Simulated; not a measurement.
# C₇H₁₀: single points with varied inputs, part 2 of 2

Gaussian basis; the settings change from run to run.

## Step 7: B97/aug-cc-pVDZ

Options: unrestricted orbitals, a point charge of 1.00 e beside it, relativity set to scalar.

in.yaml

```yaml
crystal:
  periodic: [false, false, false]
  atoms:
    - {symbol: C, position_ang: [2.217273, -0.069184, -0.124340]}
    - {symbol: C, position_ang: [1.051034, 0.511721, 0.141418]}
    - {symbol: C, position_ang: [-0.280434, -0.067407, -0.088152]}
    - {symbol: C, position_ang: [-0.559035, -0.879554, -1.274287]}
    - {symbol: C, position_ang: [0.189176, -1.013764, -2.367357]}
    - {symbol: C, position_ang: [-1.291379, 0.149748, 0.773500]}
    - {symbol: C, position_ang: [-1.255290, 0.933617, 2.035073]}
    - {symbol: H, position_ang: [2.281912, -1.062768, -0.551602]}
    - {symbol: H, position_ang: [3.150137, 0.432531, 0.104359]}
    - {symbol: H, position_ang: [1.068006, 1.498517, 0.595965]}
    - {symbol: H, position_ang: [-1.518816, -1.391287, -1.245467]}
    - {symbol: H, position_ang: [-0.154093, -1.622683, -3.194952]}
    - {symbol: H, position_ang: [1.142776, -0.514128, -2.481937]}
    - {symbol: H, position_ang: [-2.248531, -0.309890, 0.535525]}
    - {symbol: H, position_ang: [-0.279917, 1.374129, 2.237565]}
    - {symbol: H, position_ang: [-1.511876, 0.294896, 2.887381]}
    - {symbol: H, position_ang: [-2.000933, 1.735516, 2.017309]}
basis:
  gaussian: {orbitals: aug-cc-pVDZ, point_charges: [{charge: 1.00, position_ang: [6.261, -0.856, 0.972]}]}
magnetization: {spin_polarized: true, initial_magnetization: 0}
hamiltonian: {xc: {name: B97}, pseudopotentials: {relativity: scalar}}
```

Command:

```
> dft run in.yaml --threads 2 --pin off --events-out ev --progress --plain --max-ram 22528MiB --backend cpu
```

The program printed, cut to the lines that bear on the results:

```text
Functional definition: B97
  name "B97"
  cite "Becke, J. Chem. Phys. 107, 8554 (1997) doi:10.1063/1.475007"
[...]
      + integral(e_c_pw_opposite_spin*poly(b97_u_opposite, cos0, cos1, cos2))
2254 factors; their error is unknown
[...]
mean field -7421.58264969 eV, -272.7381318468 hartree, gradient 3.4e-5 eV, S^2 0.000000; 0 other end points of the search recorded, 0 dependent functions left out
reference -7421.58272767 eV, -272.7381347126 hartree; 26, 26 occupied and 225, 225 virtual orbitals, 2254 factors
Total energy: -7421.58272767 eV, -272.7381347126 hartree
Relativity: scalar
```

It took 33 s on 2 threads of AMD EPYC 7R13, shared host; peak memory 1.4 GiB.

⟨S²⟩ 0.000.

## Step 8: RPA/aug-pcseg-2

This run has charge +1, multiplicity 2.

Edit in.yaml of step 7 so:

```diff
@@ -21,4 +21,6 @@
 basis:
-  gaussian: {orbitals: aug-cc-pVDZ, point_charges: [{charge: 1.00, position_ang: [6.261, -0.856, 0.972]}]}
-magnetization: {spin_polarized: true, initial_magnetization: 0}
-hamiltonian: {xc: {name: B97}, pseudopotentials: {relativity: scalar}}
+  gaussian: {orbitals: aug-pcseg-2}
+total_charge: 1
+magnetization: {spin_polarized: true, initial_magnetization: 1}
+hamiltonian: {xc: {name: HF}}
+correlation: {method: rpa}
```

Command:

```
> dft run in.yaml --threads 2 --pin off --events-out ev --progress --plain --max-ram 22528MiB --backend cuda --devices 0, --max-vram 18GiB
```

The program printed, cut to the lines that bear on the results:

```text
Functional definition: HF
  name "HF"
  cite "Fock, Z. Phys. 61, 126 (1930) doi:10.1007/BF01340294"
  parent pbe
[...]
3297 factors; integrals over basis functions are off by at most 1.0e-3 eV
[...]
a density is far from that of the atoms, so the factors are made again for it
3342 factors; integrals over basis functions are off by at most 1.0e-3 eV
[...]
mean field -7365.31568311 eV, -270.6703589640 hartree, gradient 2.1e-6 eV, S^2 0.974575; 3 other end points of the search recorded, 1 dependent functions left out
7 core orbitals not correlated: weight in the atoms' cores, before any rotation towards them, 1.000 or more for the frozen orbitals, at most 0.000 for the correlated occupied ones
reference -7365.31568311 eV, -270.6703589640 hartree; 19, 18 occupied and 525, 526 virtual orbitals, 3342 factors
Total energy: -7401.28875411 eV, -271.9923449398 hartree
```

Run time: 19 s. Hardware: 1 × H100 (card shared with other runs) with 2 threads of AMD EPYC 7R13, shared host; peak host memory 4.6 GiB.

⟨S²⟩ 0.975. The spin excess of 0.22 shows a contaminated determinant.

## Step 9: LC-wPBE/def2-TZVP

This run has charge +1, multiplicity 2, atoms shaken by 0.08 Å, the search for lower states set to full.

in.yaml

```yaml
crystal:
  periodic: [false, false, false]
  atoms:
    - {symbol: C, position_ang: [2.088637, -0.112121, -0.091117]}
    - {symbol: C, position_ang: [1.019381, 0.525791, 0.165086]}
    - {symbol: C, position_ang: [-0.161396, 0.009785, -0.122916]}
    - {symbol: C, position_ang: [-0.494933, -0.943178, -1.217381]}
    - {symbol: C, position_ang: [0.268944, -1.026112, -2.340421]}
    - {symbol: C, position_ang: [-1.243848, 0.217750, 0.719256]}
    - {symbol: C, position_ang: [-1.360851, 1.088137, 1.984130]}
    - {symbol: H, position_ang: [2.269216, -1.153035, -0.674695]}
    - {symbol: H, position_ang: [3.131834, 0.390245, 0.138213]}
    - {symbol: H, position_ang: [1.075221, 1.479361, 0.603089]}
    - {symbol: H, position_ang: [-1.519891, -1.374011, -1.234493]}
    - {symbol: H, position_ang: [-0.257262, -1.658558, -3.311656]}
    - {symbol: H, position_ang: [1.104203, -0.511152, -2.428597]}
    - {symbol: H, position_ang: [-2.313797, -0.321851, 0.487255]}
    - {symbol: H, position_ang: [-0.274904, 1.343512, 2.299235]}
    - {symbol: H, position_ang: [-1.604743, 0.253814, 2.964652]}
    - {symbol: H, position_ang: [-1.951855, 1.920710, 2.089763]}
basis:
  gaussian: {orbitals: def2-TZVP}
total_charge: 1
magnetization: {spin_polarized: true, initial_magnetization: 1}
hamiltonian: {xc: {name: LC-wPBE}}
scf: {lower_state_search: full}
output: {forces: true}
```

Same command.

The program printed, cut to the lines that bear on the results:

```text
Functional definition: LC-wPBE
  name "LC-wPBE"
  cite "Vydrov & Scuseria, J. Chem. Phys. 125, 234109 (2006) doi:10.1063/1.2409292"
  cite "Heyd & Scuseria, J. Chem. Phys. 120, 7274 (2004) doi:10.1063/1.1668634"
  cite "Ernzerhof & Perdew, J. Chem. Phys. 109, 3313 (1998) doi:10.1063/1.476928"
  cite "Perdew, Burke & Ernzerhof, Phys. Rev. Lett. 77, 3865 (1996) doi:10.1103/PhysRevLett.77.3865"
  parent pbe
[...]
1700 factors; their error is unknown
562 factors; integrals over basis functions are off by at most 1.9e-5 eV
[...]
mean field -7406.56181960 eV, -272.1861265224 hartree, gradient 2.7e-5 eV, S^2 0.805088; 5 other end points of the search recorded, 0 dependent functions left out
[...]
reference -7406.56181961 eV, -272.1861265227 hartree; 26, 25 occupied and 251, 252 virtual orbitals, 1700 factors
Total energy: -7406.56181961 eV, -272.1861265227 hartree
[...]
Atom 7 at     2.269216    -1.153035    -0.674695 Å, force    -1.027040     2.496654     1.899403 eV/Å
Atom 8 at     3.131834     0.390245     0.138213 Å, force    -2.264388    -1.139940    -0.301276 eV/Å
Atom 9 at     1.075221     1.479361     0.603089 Å, force     0.055051     1.067006     0.861920 eV/Å
Atom 10 at    -1.519891    -1.374011    -1.234493 Å, force     1.006013     0.196977     0.308615 eV/Å
Atom 11 at    -0.257262    -1.658558    -3.311656 Å, force     2.143963     1.975395     3.032822 eV/Å
Atom 12 at     1.104203    -0.511152    -2.428597 Å, force     3.970033     2.229334    -0.827484 eV/Å
Atom 13 at    -2.313797    -0.321851     0.487255 Å, force     3.054570     1.232812     0.304863 eV/Å
Atom 14 at    -0.274904     1.343512     2.299235 Å, force    -1.847962     0.095849    -0.539371 eV/Å
Atom 15 at    -1.604743     0.253814     2.964652 Å, force     0.242110     2.461922    -3.171306 eV/Å
Atom 16 at    -1.951855     1.920710     2.089763 Å, force    -1.897516     1.719827    -0.342840 eV/Å
Dipole moment:    -0.080789    -0.027579    -0.036033 e Å
```

Run time: 16 s. Hardware: 1 × H100 (card shared with other runs) with 2 threads of AMD EPYC 7R13, shared host; peak host memory 0.91 GiB.

Largest force 8.911 eV/Å, ⟨S²⟩ 0.805.

## Step 10: PBE0-DH/aug-cc-pVTZ

This run has charge +1, multiplicity 2, atoms shaken by 0.03 Å, a point charge of 1.00 e beside it, the search for lower states set to light.

in.yaml

```yaml
crystal:
  periodic: [false, false, false]
  atoms:
    - {symbol: C, position_ang: [2.319825, -0.073020, -0.151078]}
    - {symbol: C, position_ang: [1.052790, 0.544644, 0.169895]}
    - {symbol: C, position_ang: [-0.257324, -0.025614, -0.104612]}
    - {symbol: C, position_ang: [-0.556069, -0.933174, -1.235745]}
    - {symbol: C, position_ang: [0.185597, -1.016680, -2.375940]}
    - {symbol: C, position_ang: [-1.286406, 0.130066, 0.749382]}
    - {symbol: C, position_ang: [-1.243629, 0.941370, 2.008187]}
    - {symbol: H, position_ang: [2.308521, -1.067428, -0.489053]}
    - {symbol: H, position_ang: [3.129585, 0.452491, 0.132185]}
    - {symbol: H, position_ang: [1.073543, 1.449537, 0.599585]}
    - {symbol: H, position_ang: [-1.541011, -1.376431, -1.242776]}
    - {symbol: H, position_ang: [-0.151044, -1.603648, -3.211383]}
    - {symbol: H, position_ang: [1.113166, -0.535867, -2.456716]}
    - {symbol: H, position_ang: [-2.260435, -0.258220, 0.503167]}
    - {symbol: H, position_ang: [-0.251070, 1.379478, 2.271449]}
    - {symbol: H, position_ang: [-1.507232, 0.324631, 2.839324]}
    - {symbol: H, position_ang: [-1.969280, 1.726345, 1.995548]}
basis:
  gaussian: {orbitals: aug-cc-pVTZ, point_charges: [{charge: 1.00, position_ang: [5.868, -0.619, 0.540]}]}
total_charge: 1
magnetization: {spin_polarized: true, initial_magnetization: 1}
hamiltonian: {xc: {name: PBE0-DH}}
scf: {lower_state_search: light}
```

The command is unchanged.

The program printed, cut to the lines that bear on the results:

```text
Functional definition: PBE0-DH
  name "PBE0-DH"
  cite "Brémond & Adamo, J. Chem. Phys. 135, 024106 (2011) doi:10.1063/1.3604569"
  cite "Perdew, Burke & Ernzerhof, Phys. Rev. Lett. 77, 3865 (1996) doi:10.1103/PhysRevLett.77.3865"
[...]
3140 factors; integrals over basis functions are off by at most 7.7e-4 eV
[...]
mean field -7398.39192971 eV, -271.8858886068 hartree, gradient 9.6e-6 eV, S^2 0.849346; 2 other end points of the search recorded, 0 dependent functions left out
7 core orbitals not correlated: weight in the atoms' cores, before any rotation towards them, 1.000 or more for the frozen orbitals, at most 0.000 for the correlated occupied ones
reference -7398.39196297 eV, -271.8858898290 hartree; 19, 18 occupied and 526, 527 virtual orbitals, 3140 factors
second order -37.20624408 eV of doubles, -0.00000000 eV of singles
Total energy: -7403.04274348 eV, -272.0568028603 hartree
```

It took 8.1 s on 1 × H100 (card shared with other runs) with 2 threads of AMD EPYC 7R13, shared host; peak host memory 4.2 GiB.

⟨S²⟩ 0.849.

## Step 11: All runs side by side

```
                level  charge  multiplicity               geometry  functions  energy (eV)   time
     B2PLYP/6-31++G**       0             1                relaxed        193    -7412.625   24 s
       PBE/def2-mTZVP       0             1                 shaken        163    -7408.830  2.9 s
CAM-B3LYP/aug-pcseg-2       0             1                relaxed        552    -7418.936  5.5 s
     revPBE/def2-SVPD       0             1                relaxed        220    -7413.394  4.1 s
      revPBE0/cc-pVTZ      -1             2                relaxed        350    -7418.894  4.3 s
      B97/aug-cc-pVDZ       0             1  relaxed, point charge        251    -7421.583   33 s
      RPA/aug-pcseg-2       1             2                relaxed        552    -7401.289   19 s
    LC-wPBE/def2-TZVP       1             2                 shaken        277    -7406.562   16 s
  PBE0-DH/aug-cc-pVTZ       1             2   shaken, point charge        552    -7403.043  8.1 s
```

## Step 12: Results

The summary covers parts 1 to 2.

| quantity | value |
| --- | --- |
| runs | 9 |
| quickest | PBE/def2-mTZVP, 2.9 s |
| slowest | B97/aug-cc-pVDZ, 33 s |
| spread of total energies, same state and geometry | 6.3 eV |

**Reading.** Run time spans a factor of 11, from PBE/def2-mTZVP to B97/aug-cc-pVDZ. The jobs differ in tasks and options as well as level. The totals spread over 6 eV; they can't be compared across methods or bases. At the PBE0-D4/def2-TZVP geometry and in the same state, runs without warnings or point charges leave forces up to 0.49 eV/Å (CAM-B3LYP/aug-pcseg-2), against 14.0 eV/Å where the atoms were moved.
